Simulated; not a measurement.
**SrTiO3: response to strain**

Aim: deform SrTiO3 (zz strain of +1 %) and compute stress, forces and field gradients with LAPW, PAW and all-electron datasets made for the crystal.

Computed with an electronic-structure code (DFT PBE, scalar-relativistic, unless a step's input says otherwise).

## (1) Starting point

It takes space group Pm-3m (No. 221, cubic). The conventional cell has a = 3.905 Å, b = 3.905 Å, c = 3.905 Å, α = 90.00°, β = 90.00°, γ = 90.00°. Sr (site symmetry m-3m) has 12 O at 2.76 Å as nearest neighbours. Around Ti (site symmetry m-3m) lie 6 O at 1.95 Å. O (site symmetry 4/mmm) is surrounded by 2 Ti at 1.95 Å and 4 Sr at 2.76 Å.

Structure file:

```cif
data_structure
_symmetry_space_group_name_H-M 'Pm-3m'
_symmetry_Int_Tables_number 221
_cell_length_a 3.9050
_cell_length_b 3.9050
_cell_length_c 3.9050
_cell_angle_alpha 90.000
_cell_angle_beta 90.000
_cell_angle_gamma 90.000
_cell_volume 59.55
loop_
_atom_site_label
_atom_site_type_symbol
_atom_site_symmetry_multiplicity
_atom_site_Wyckoff_symbol
_atom_site_fract_x
_atom_site_fract_y
_atom_site_fract_z
_atom_site_occupancy
Sr1 Sr 1 a 0.00000 0.00000 0.00000 1
Ti1 Ti 1 b 0.50000 0.50000 0.50000 1
O1 O 3 c 0.00000 0.50000 0.50000 1
```

The file gives the conventional cell by its symmetry; the runs use the cell typed in the input.

Atoms are numbered in the order of the input: Sr1, Ti2, O3, O4, O5.

## (2) After the deformation

Space group Pm-3m before, P4/mmm after.

## (3) Full-potential LAPW

The input, input.yaml:

```yaml
crystal:
  lattice:
    - [3.905, 0.0, 0.0]
    - [0.0, 3.905, 0.0]
    - [0.0, 0.0, 3.94405]
  atoms:
    - { symbol: Sr, position: [0.0, 0.0, 0.0] }
    - { symbol: Ti, position: [0.5, 0.5, 0.5] }
    - { symbol: O, position: [0.0, 0.5, 0.5] }
    - { symbol: O, position: [0.5, 0.0, 0.5] }
    - { symbol: O, position: [0.5, 0.5, 0.0] }
kpoints:
  mp_grid: { grid: [7, 7, 7] }
  band_path:
    path:
      - [0.0, 0.0, 0.0]
      - [0.0, 0.5, 0.0]
      - [0.5, 0.5, 0.0]
      - [0.0, 0.0, 0.0]
      - [0.0, 0.0, 0.5]
      - [0.0, 0.5, 0.5]
      - [0.5, 0.5, 0.5]
      - [0.0, 0.0, 0.5]
      - [0.0, 0.5, 0.0]
    npoints: 5
scf:
  occupations: { method: fermi_dirac, width: 0.05 }
hamiltonian:
  xc: pbe
  pseudopotentials: { kind: all_electron, lapw: { basis_error: 0.001 } }
output:
  forces: true
  stress: true
  eigenvalues: true
```

Launch:

```
$ dft run input.yaml --threads 2 --pin off --max-ram 6144MiB --backend cpu --events-out ev --progress --plain --runs-dir out
```

The program printed:

```text
LAPW: plane waves up to 10.331 Å⁻¹, error target 1.0e-3 eV per atom; small_component_spin mean_spin; O in spheres of 0.910 Å, 8 of its electrons in bands, Dirac shells []; Ti in spheres of 1.042 Å, 20 of its electrons in bands, Dirac shells []; Sr in spheres of 1.042 Å, 28 of its electrons in bands, Dirac shells []
Engine: dft
Pseudopotentials: kind: all_electron
Pseudopotential: Sr, LAPW, valence charge 28, Koelling and Harmon's equation, gaussian nucleus
Pseudopotential: Ti, LAPW, valence charge 20, Koelling and Harmon's equation, gaussian nucleus
Pseudopotential: O, LAPW, valence charge 8, Koelling and Harmon's equation, gaussian nucleus
Functional definition: PBE
  parameter kappa = 0.804
  parameter beta = 0.06672455060314922
  exchange = pbe_x(kappa = kappa, mu = beta*pi^2/3)
  correlation = pbe_c(beta = beta)
Crystal: 5 atoms, lattice volume = 60.143 Å³
Basis set: ecut = 406.6404646744586 eV, 1141 PW (Γ), exchange–correlation at level 2
Bands: 44, of which v1, the nominal top of the filled ones, is band 36 counted from 1 (35 counted from 0)
Symmetry: 16 space group operations
Space group: P4/mmm (ITA 123), of the structure as read, at distance tolerance 3.9e-5 Å
k-points: 40 of 343
Non-local potential: Sr, projectors of the file, none
Non-local potential: Ti, projectors of the file, none
Non-local potential: O, projectors of the file, none
Initial density: superposition of atomic densities (chi_scale 0.1, normalization cell, long waves kept (reshape's long-wave potential 0.00 eV rms))
Initial wavefunctions: plane waves of lowest kinetic energy (no species holds an atomic orbital)
Functional: x = pbe(κ = 0.804, μ = 0.2195149727645171), c = pbe(β = 0.06672455060314922)
iter 1 solved again at ethr=1.82e-2 eV; its pass at ethr=1.00e-1 eV (dr2=1.31e1 eV) is discarded
SCF iter   1: F=—  HF=-115912.064890 eV  |F-HF|=—  |Δ(HF+E_count)|=         —  Δρ=1.39e-1  dr2=1.31e1  ethr=1.82e-2  ⟨swp⟩=2.0  Hψ=10975  notcnv=0
preconditioner: auto → Resta (q_TF=auto, 2.811 Å⁻¹)  ε∞=3.1  [insulator: Δε(μ)=6.041 eV  Ē_g=20.208 eV  σ=0.050 eV  W_gap=1.00  n_scr=26 (ndim 8)  ℏωp=29.5 eV  f_vac=0.000  D(μ)=0.00/eV (n_scr^D=0)  ε∞_Penn≈3.1]
SCF iter   2: F=—  HF=-115908.000360 eV  |F-HF|=—  |Δ(HF+E_count)|=    4.06e0  Δρ=8.74e-2  dr2=6.54e0  ethr=1.82e-2  ⟨swp⟩=3.0  Hψ=5562  notcnv=0
preconditioner: auto → Kerker (q_TF=auto, 2.811 Å⁻¹)  [metal: Δε(μ)=0.047 eV  Ē_g=12.343 eV  σ=0.050 eV  W_gap=0.23  n_scr=26 (ndim 8)  ℏωp=26.2 eV  f_vac=0.000  D(μ)=1.64/eV (n_scr^D=6)]
SCF iter   3: F=—  HF=-115906.323935 eV  |F-HF|=—  |Δ(HF+E_count)|=    1.68e0  Δρ=5.12e-2  dr2=1.90e0  ethr=9.09e-3  ⟨swp⟩=3.0  Hψ=5240  notcnv=0
SCF iter   4: F=—  HF=-115905.908780 eV  |F-HF|=—  |Δ(HF+E_count)|=   4.15e-1  Δρ=2.26e-2  dr2=4.21e-1  ethr=2.64e-3  ⟨swp⟩=2.0  Hψ=5257  notcnv=0
SCF iter   5: F=—  HF=-115905.950134 eV  |F-HF|=—  |Δ(HF+E_count)|=         —  Δρ=1.74e-2  dr2=2.84e-1  ethr=5.84e-4  ⟨swp⟩=3.0  Hψ=5619  notcnv=0
the basis was enlarged: its passes take 181.1 KiB over the memory plan, 2 of 2 planned eigensolver slots
SCF iter   6: F=—  HF=-115905.864744 eV  |F-HF|=—  |Δ(HF+E_count)|=   8.54e-2  Δρ=5.62e-3  dr2=3.36e-2  ethr=3.95e-4  ⟨swp⟩=2.0  Hψ=5217  notcnv=0
SCF iter   7: F=—  HF=-115905.857565 eV  |F-HF|=—  |Δ(HF+E_count)|=   7.18e-3  Δρ=1.89e-3  dr2=4.58e-3  ethr=4.66e-5  ⟨swp⟩=2.0  Hψ=5404  notcnv=0
SCF iter   8: F=—  HF=-115905.856531 eV  |F-HF|=—  |Δ(HF+E_count)|=   1.03e-3  Δρ=1.06e-3  dr2=1.39e-3  ethr=6.36e-6  ⟨swp⟩=2.3  Hψ=5225  notcnv=0
SCF iter   9: F=—  HF=-115905.856217 eV  |F-HF|=—  |Δ(HF+E_count)|=   3.14e-4  Δρ=6.60e-4  dr2=4.35e-4  ethr=1.93e-6  ⟨swp⟩=2.5  Hψ=5260  notcnv=0
iter 10 solved again at ethr=8.56e-9 eV; its pass at ethr=6.05e-7 eV (dr2=6.16e-6 eV) is discarded
SCF iter  10: F=—  HF=-115905.856120 eV  |F-HF|=—  |Δ(HF+E_count)|=   9.71e-5  Δρ=9.07e-5  dr2=6.14e-6  ethr=8.56e-9  ⟨swp⟩=2.0  Hψ=8763  notcnv=0
SCF iter  11: F=—  HF=-115905.856106 eV  |F-HF|=—  |Δ(HF+E_count)|=   1.32e-5  Δρ=2.54e-5  dr2=4.65e-7  ethr=8.53e-9  ⟨swp⟩=2.9  Hψ=5299  notcnv=0
SCF iter  12: F=—  HF=-115905.856107 eV  |F-HF|=—  |Δ(HF+E_count)|=   4.05e-7  Δρ=9.15e-6  dr2=8.99e-8  ethr=6.45e-10  ⟨swp⟩=3.0  Hψ=5434  notcnv=0
SCF iter  13: F=-115905.856107 eV  HF=-115905.856107 eV  |F-HF|=3.33e-8  |Δ(HF+E_count)|=   2.73e-8  Δρ=5.68e-6  dr2=3.31e-8  ethr=1.25e-10  ⟨swp⟩=3.0  Hψ=5280  notcnv=0
SCF 1 converged in 13 iterations: F = -115905.856107 eV  dr2 = 3.31e-8
NSCF: frozen V_eff on 41 k-points
SCF converged after 13 iterations
Free energy (F): -115905.856107 eV
Harris-Foulkes:  -115905.856107 eV  (|F-HF|=3.33e-8)
Internal energy: -115905.856107 eV  (E = F + TS)
E sigma→0 (E₀):  -115905.856107 eV
Fermi energy:    11.757054 eV
--- Per-component energies (eV) ---
  E_band       = -9875.414081
  E_kinetic    = 118689.508610
  E_xc         = -4712.787052
  E_electrostatic = -229882.577665  (all electrons and nuclei)
  E_smearing   = -0.000000  (= −TS)
  E_closure    = 0.000000  (closes the sum)
  E_atoms      = -115866.822089  (free atoms, spherical and without spin; not in F)
  Σ components = -115905.856107   (vs F -115905.856107, Δ=0.00e0)
  Basis errors (estimates in eV, not in F): energy 5.4e-4 per atom: plane waves 5.0e-4 (2.8e-4 summed), levels above the bands 9.3e-65, relativity 6.6e-8, radial functions 3.8e-5, core shells 2.5e-13; eigenvalues (radial functions only) 4.7e-6; not estimated: angular momenta, meshes, grids; target (lapw.basis_error) 1.0e-3; muffin-tin radii O 0.910 Å, Ti 1.042 Å, Sr 1.042 Å
--- Forces (eV/Å), atoms counted from 1 ---
  atom   1  Sr    -0.00000000     0.00000000     0.00000000
  atom   2  Ti     0.00000000     0.00000000     0.00000000
  atom   3  O      0.00000000     0.00000000     0.00000000
  atom   4  O      0.00000000     0.00000000     0.00000000
  atom   5  O     -0.00000000     0.00000000     0.00000000
  max |Σ_I F_I| component: 2.09e-29 eV/Å
--- Stress (GPa, compression-positive) ---
        3.242507       0.000000       0.000000
        0.000000       3.242507       0.000000
        0.000000       0.000000       0.998854
  P = ⅓ Tr σ = 2.4946 GPa (24.946 kbar)
--- Band table (eV; the first three rows and the last of 40) ---
  k-point 0: bands = ["-520.3303", "-493.1982", "-493.1982", "-493.1792", "-427.5582", "-427.5537", "-427.5537", "-314.5193", "-236.8883", "-236.8883", "-236.8883", "-108.8323", "-108.8323", "-108.8315", "-108.8315", "-108.8313", "-45.6122", "-21.9183", "-21.8719", "-21.8719", "-21.8638", "-6.5553", "-5.6039", "-5.5580", "-3.9194", "-3.9058", "-3.9058", "7.9878", "8.0376", "8.0376", "9.6478", "9.6830", "9.6830", "10.4685", "10.4767", "10.4767", "12.6841", "12.6841", "12.7005", "15.0571", "15.1382", "16.2078", "16.2957", "16.9612"]
  k-point 1: bands = ["-520.3303", "-493.1982", "-493.1982", "-493.1792", "-427.5582", "-427.5537", "-427.5537", "-314.5193", "-236.8883", "-236.8883", "-236.8883", "-108.8323", "-108.8322", "-108.8315", "-108.8315", "-108.8313", "-45.6120", "-21.9465", "-21.8715", "-21.8715", "-21.8435", "-6.5727", "-5.5972", "-5.5548", "-3.8979", "-3.8979", "-3.7908", "7.7461", "8.0259", "8.0259", "9.4405", "9.4405", "9.4838", "9.8856", "10.3609", "10.3609", "12.7284", "13.1046", "13.1046", "15.1423", "15.6354", "16.5473", "16.6049", "17.4296"]
  k-point 2: bands = ["-520.3303", "-493.1982", "-493.1982", "-493.1792", "-427.5582", "-427.5537", "-427.5537", "-314.5193", "-236.8883", "-236.8883", "-236.8883", "-108.8323", "-108.8322", "-108.8315", "-108.8315", "-108.8313", "-45.6114", "-21.9895", "-21.8704", "-21.8704", "-21.8179", "-6.6657", "-5.5820", "-5.4409", "-3.8798", "-3.8798", "-3.5448", "7.1781", "8.0078", "8.0078", "8.9566", "8.9641", "8.9641", "9.1538", "10.2098", "10.2098", "12.7926", "13.8859", "13.8859", "15.1481", "16.5720", "17.3122", "17.3755", "18.6907"]
  k-point 39: bands = ["-520.3303", "-493.1982", "-493.1982", "-493.1792", "-427.5582", "-427.5537", "-427.5537", "-314.5193", "-236.8883", "-236.8883", "-236.8883", "-108.8323", "-108.8322", "-108.8315", "-108.8315", "-108.8313", "-45.6082", "-21.9354", "-21.9345", "-21.9186", "-21.8613", "-5.4279", "-5.2917", "-5.2779", "-4.1162", "-4.1041", "-3.9973", "6.3513", "6.7440", "6.8367", "7.0609", "7.1695", "7.2078", "10.6678", "10.6857", "10.7639", "15.1262", "15.1381", "15.1825", "17.9587", "17.9670", "18.0102", "18.8800", "19.0404"]
```

Wall time 34 s (2 threads of Intel Xeon Platinum 8375C at 2.90GHz (Ice Lake), shared host); peak memory 0.65 GiB.

This run gives: pressure 2.49 GPa; gap 1.84 eV, indirect from A to Γ.

## (4) Frozen-core PAW

The input, input.yaml:

```yaml
crystal:
  lattice:
    - [3.905, 0.0, 0.0]
    - [0.0, 3.905, 0.0]
    - [0.0, 0.0, 3.94405]
  atoms:
    - { symbol: Sr, position: [0.0, 0.0, 0.0] }
    - { symbol: Ti, position: [0.5, 0.5, 0.5] }
    - { symbol: O, position: [0.0, 0.5, 0.5] }
    - { symbol: O, position: [0.5, 0.0, 0.5] }
    - { symbol: O, position: [0.5, 0.5, 0.0] }
kpoints:
  mp_grid: { grid: [7, 7, 7] }
scf:
  occupations: { method: fermi_dirac, width: 0.05 }
hamiltonian:
  xc: pbe
  pseudopotentials: { kind: paw }
output:
  forces: true
  stress: true
  eigenvalues: true
  efg: { contact_densities: true }
```

Launch:

```
$ dft run input.yaml --threads 2 --pin off --max-ram 6144MiB --backend cpu --events-out ev --progress --plain --runs-dir out
```

The program printed:

```text
Sr: output.efg is read without spin–orbit coupling, which moves field gradients at and beside such atoms by some per cent and up to a factor of two; PAW files take it under magnetization.noncollinear and magnetization.spin_orbit
Engine: dft
Pseudopotentials: kind: paw
Pseudopotential: Sr, paw, valence charge 10, recommended cutoff 420 eV (normal)
Pseudopotential: Ti, paw, valence charge 12, recommended cutoff 420 eV (normal)
Pseudopotential: O, paw, valence charge 6, recommended cutoff 420 eV (normal)
Functional definition: PBE
  parameter kappa = 0.804
  parameter beta = 0.06672455060314922
  exchange = pbe_x(kappa = kappa, mu = beta*pi^2/3)
  correlation = pbe_c(beta = beta)
Crystal: 5 atoms, lattice volume = 60.143 Å³
Basis set: ecut = 420 eV, 1197 PW (Γ), exchange–correlation on 54×54×54 points (8 copies of the dense FFT grid, shifted against one another)
Bands: 25, of which v1, the nominal top of the filled ones, is band 20 counted from 1 (19 counted from 0)
Symmetry: 16 space group operations
Space group: P4/mmm (ITA 123), of the structure as read, at distance tolerance 3.9e-5 Å
k-points: 40 of 343
Non-local potential: Sr, projectors of the file, l = 0: 3, l = 1: 2, l = 2: 2
Non-local potential: Ti, projectors of the file, l = 0: 3, l = 1: 2, l = 2: 3, l = 3: 1
Non-local potential: O, projectors of the file, l = 0: 2, l = 1: 2, l = 2: 1
PAW form: soft (Blöchl's): semilocal exchange-correlation on the pseudo side does not see the compensation charge
PAW one-centre angular grid: Sr, 110 points (default); XC on 64 Gauss nodes
PAW one-centre angular grid: Ti, 590 points (default); XC on 64 Gauss nodes
PAW one-centre angular grid: O, 110 points (default); XC on 64 Gauss nodes
Initial density: superposition of atomic densities (neutral atoms: chi_scale 0, normalization atom), corrected by the library's trained network
Initial wavefunctions: pseudopotential atomic-orbital guess
Functional: x = pbe(κ = 0.804, μ = 0.2195149727645171), c = pbe(β = 0.06672455060314922)
SCF iter   1: F=—  HF=-7754.476026 eV  |F-HF|=—  |Δ(HF+E_count)|=         —  Δρ=1.97e-3  dr2=1.37e-3  ethr=1.77e-3  ⟨swp⟩=6.9  Hψ=5165  notcnv=0
preconditioner: auto → Resta (q_TF=auto, 2.549 Å⁻¹)  ε∞=5.6  [insulator: Δε(μ)=1.908 eV  Ē_g=12.181 eV  σ=0.050 eV  W_gap=1.00  n_scr=18 (ndim 8)  ℏωp=26.2 eV  f_vac=0.000  D(μ)=0.00/eV (n_scr^D=0)  ε∞_Penn≈5.6]
SCF iter   2: F=—  HF=-7754.478491 eV  |F-HF|=—  |Δ(HF+E_count)|=   2.46e-3  Δρ=9.29e-4  dr2=2.21e-4  ethr=3.41e-6  ⟨swp⟩=3.3  Hψ=2189  notcnv=0
SCF iter   3: F=—  HF=-7754.478613 eV  |F-HF|=—  |Δ(HF+E_count)|=   1.23e-4  Δρ=1.97e-4  dr2=1.69e-5  ethr=5.53e-7  ⟨swp⟩=2.5  Hψ=1460  notcnv=0
SCF iter   4: F=—  HF=-7754.477989 eV  |F-HF|=—  |Δ(HF+E_count)|=   6.24e-4  Δρ=6.10e-5  dr2=2.85e-6  ethr=4.22e-8  ⟨swp⟩=2.0  Hψ=1745  notcnv=0
SCF iter   5: F=—  HF=-7754.477989 eV  |F-HF|=—  |Δ(HF+E_count)|=   2.46e-7  Δρ=2.26e-5  dr2=4.95e-7  ethr=7.12e-9  ⟨swp⟩=1.8  Hψ=1020  notcnv=0
SCF iter   6: F=-7754.477989 eV  HF=-7754.477989 eV  |F-HF|=2.98e-8  |Δ(HF+E_count)|=   8.00e-8  Δρ=5.66e-6  dr2=4.06e-8  ethr=2.50e-10  ⟨swp⟩=8.4  Hψ=4779  notcnv=0
SCF 1 converged in 6 iterations: F = -7754.477989 eV  dr2 = 4.06e-8
SCF converged after 6 iterations
Free energy (F): -7754.477989 eV
Harris-Foulkes:  -7754.477989 eV  (|F-HF|=2.98e-8)
Internal energy: -7754.477989 eV  (E = F + TS)
E sigma→0 (E₀):  -7754.477989 eV
Fermi energy:    10.787360 eV
--- Per-component energies (eV) ---
  E_band       = -210.384859
  E_kinetic    = 1047.394304
  E_local      = -2396.909591  (includes V_loc(G=0)·N_el)
  E_nonlocal   = 347.951331
  E_hartree    = 838.725049
  E_xc         = -496.379325
  E_vxc        = -572.125457  (∫ρ·V_xc dr)
  E_paw        = -4213.602220  (= ΣΔE_a)
  E_vpaw       = -314.149283  (= ΣTr[D̂ρ^β])
  E_aug_tail   = 0.007496  (compensation charges beyond the density's cutoff)
  E_ewald      = -2881.665032
  E_smearing   = -0.000000  (= −TS)
  E_closure    = -0.000000  (closes the sum)
  Σ components = -7754.477989   (vs F -7754.477989, Δ=0.00e0)
--- Forces (eV/Å), atoms counted from 1 ---
  atom   1  Sr     0.00000000     0.00000000     0.00000000
  atom   2  Ti     0.00000000     0.00000000     0.00000000
  atom   3  O      0.00000000     0.00000000     0.00000000
  atom   4  O     -0.00000000     0.00000000     0.00000000
  atom   5  O      0.00000000     0.00000000     0.00000000
  max |Σ_I F_I| component: 1.64e-29 eV/Å
--- Stress (GPa, compression-positive) ---
        3.260907       0.000000       0.000000
        0.000000       3.260907       0.000000
        0.000000       0.000000       1.010291
  P = ⅓ Tr σ = 2.5107 GPa (25.107 kbar)
--- PAW observables at the nuclei: V_zz in 10²¹ V/m², potentials from the cell's mean, atoms counted from 1 ---
  atom   1  Sr V_zz =    +0.130860   η = 0.0000   by run symmetry: allowed
            electrostatic potential = -5512.316540 V   contact ρ = 401061.970015 e/Å³
  atom   2  Ti V_zz =    +0.995209   η = 0.0000   by run symmetry: allowed
            electrostatic potential = -2528.983876 V   contact ρ = 56792.329731 e/Å³
  atom   3  O  V_zz =    +1.259373   η = 0.2649   by run symmetry: allowed
            electrostatic potential = -626.531954 V   contact ρ = 2157.151053 e/Å³
  atom   4  O  V_zz =    +1.259373   η = 0.2649   by run symmetry: allowed
            electrostatic potential = -626.531954 V   contact ρ = 2157.151053 e/Å³
  atom   5  O  V_zz =    +1.667935   η = 0.0000   by run symmetry: allowed
            electrostatic potential = -626.540452 V   contact ρ = 2157.100761 e/Å³
--- Band table (eV; the first three rows and the last of 40) ---
  k-point 0: bands = ["-46.5791", "-22.8895", "-22.8373", "-22.8373", "-22.8288", "-7.5288", "-6.5749", "-6.5290", "-4.8908", "-4.8773", "-4.8773", "7.0175", "7.0672", "7.0672", "8.6758", "8.7109", "8.7109", "9.4981", "9.5065", "9.5065", "11.7176", "11.7176", "11.7339", "14.0904", "14.1715"]
  k-point 1: bands = ["-46.5789", "-22.9157", "-22.8368", "-22.8368", "-22.8101", "-7.5461", "-6.5682", "-6.5260", "-4.8693", "-4.8693", "-4.7622", "6.7763", "7.0556", "7.0556", "8.4689", "8.4689", "8.5123", "8.9146", "9.3905", "9.3905", "11.7617", "12.1372", "12.1372", "14.1756", "14.6681"]
  k-point 2: bands = ["-46.5785", "-22.9574", "-22.8357", "-22.8357", "-22.7854", "-7.6385", "-6.5531", "-6.4121", "-4.8512", "-4.8512", "-4.5163", "6.2077", "7.0376", "7.0376", "7.9854", "7.9931", "7.9931", "8.1828", "9.2393", "9.2393", "11.8258", "12.9170", "12.9170", "14.1813", "15.6032"]
  k-point 39: bands = ["-46.5757", "-22.8994", "-22.8984", "-22.8824", "-22.8323", "-6.3990", "-6.2626", "-6.2489", "-5.0876", "-5.0755", "-4.9687", "5.3817", "5.7720", "5.8648", "6.0897", "6.1983", "6.2367", "9.6952", "9.7130", "9.7912", "14.1541", "14.1659", "14.2101", "16.9890", "16.9972"]
```

Wall time 2.9 s (2 threads of Intel Xeon Platinum 8375C at 2.90GHz (Ice Lake), shared host); peak memory 0.46 GiB.

Read from it: pressure 2.51 GPa; gap on the k mesh 1.93 eV (an odd mesh misses the zone boundary); Vzz Sr1 0.13 (η = 0.00), Ti2 1.00 (η = 0.00), O3 1.26 (η = 0.26), O5 1.67 (η = 0.00) (10²¹ V/m²).

(Part 1 of 2 ends here.)
